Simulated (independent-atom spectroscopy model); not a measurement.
# Characterising Bi2Rh on paper

What would one expect for Bi2Rh? Wanted: its photoelectron survey, its X-ray refractive index, its core-loss edges and its attenuation of X-rays.

Program: independent-atom spectroscopy model, version 2. Model: independent atoms, textbook formulas over atomic cross sections; no chemical shifts or fine structure; level and line energies, yields and scattering factors come from tables. All values are calculated, but those marked as tabulated.

### 1 Composition and density

| Item | Value |
| --- | --- |
| formula | Bi2Rh |
| density | 11.942 g/cm³ (from a deposited cell) |
| molar mass | 520.87 g/mol |
| atoms per volume | 41.4 per nm³ |

```tsv
element	atoms (%)	mass (%)
Bi	66.7	80.2
Rh	33.3	19.8
```

### 2 Photoelectron survey

Model: photoelectron survey: area = atoms x Dirac-Hartree-Slater cross section x dipole angular factor (unpolarised) x TPP-2M path with the stated gap; tabulated elemental binding energies, no chemical shifts, flat transmission; full shells over 14 eV, above 150 eV kinetic energy and 1 percent.

Settings:

```json
{
  "elements": ["Bi", "Rh"],
  "counts": [2, 1],
  "density": 11.942,
  "photon_energy": 1253.6,
  "source_analyser_angle": 60,
  "valence_electrons": 19,
  "tpp_gap_parameter": 0.0
}
```

Units: density in g/cm³, photon_energy in eV, source_analyser_angle in degrees, tpp_gap_parameter in eV.

### 3 X-ray refractive index

Model: refractive index n = 1 - delta + i beta from Henke atomic scattering factors, independent atoms (rough under about 100 eV); 1/e length of the intensity, critical angle sqrt(2 delta) where beta is under 0.3 delta.

Settings:

```json
{
  "elements": ["Bi", "Rh"],
  "counts": [2, 1],
  "density": 11.942,
  "photon_energy": [243.0, 1486.7, 5414.7, 6403.8, 9760.0, 14600.0]
}
```

Units: density in g/cm³, photon_energy in eV.

### 4 EELS edges

Model: core-loss signal of a thin specimen = atoms x partial cross section (first Born, Dirac-Hartree-Slater continuum), each subshell from its own tabulated edge; single scattering, no white lines; K, p, d and f edges from 35 to 3200 eV, the lower partner alone where a pair is split widely.

Settings:

```json
{
  "elements": ["Bi", "Rh"],
  "counts": [2, 1],
  "density": 11.942,
  "beam_energy": 300,
  "collection_angle": 50,
  "window": 100
}
```

Units: density in g/cm³, beam_energy in keV, collection_angle in mrad, window in eV.

### 5 Attenuation of hard X-rays

Model: mass attenuation by the mixture rule over the Elam, Ravel and Sieber tables (photoabsorption, coherent and incoherent scattering); narrow-beam half-value layer.

Settings:

```json
{
  "elements": ["Bi", "Rh"],
  "counts": [2, 1],
  "density": 11.942,
  "photon_energy": [5.96, 10, 12.8, 17.48, 30, 80, 100, 115.0, 200, 661.7]
}
```

Units: density in g/cm³, photon_energy in keV.

**Question.** What will these runs give? Wanted: strongest photoelectron peak; strongest loss edge.

**Answer**, as computed:

| quantity | value |
| --- | --- |
| strongest photoelectron peak | Bi 4f7/2, 157.0 eV |
| δ, β at 14600 eV | 8.77e-06, 8.45e-07 |
| 1/e length at 14600 eV | 8.00 μm |
| critical angle there | 0.240° |
| strongest loss edge | Rh N23, 47.30 eV |
| half-value layer at 5.960 and 661.7 keV | 0.00121 and 5.52 mm |

In the survey the strongest is Bi 4f7/2 at 157.0 eV; Bi gives 80 % of the summed signal with 67 % of the atoms. From 243.0 to 14600 eV the 1/e length grows by a factor of 66. The strongest feature of the loss spectrum is Rh N23 at 47.30 eV. With 67 % of the atoms, Bi carries 53 % of the listed signal. Bi O23 follows closely at 99 %. Absorption leads at 200.0 keV and Compton scattering from 661.7 keV on. μ/ρ rises across an edge between 12.8 and 17.48 keV, and between 80 and 100 keV. Bonding is absent from the model, so shifts and fine structure near edges are missing.
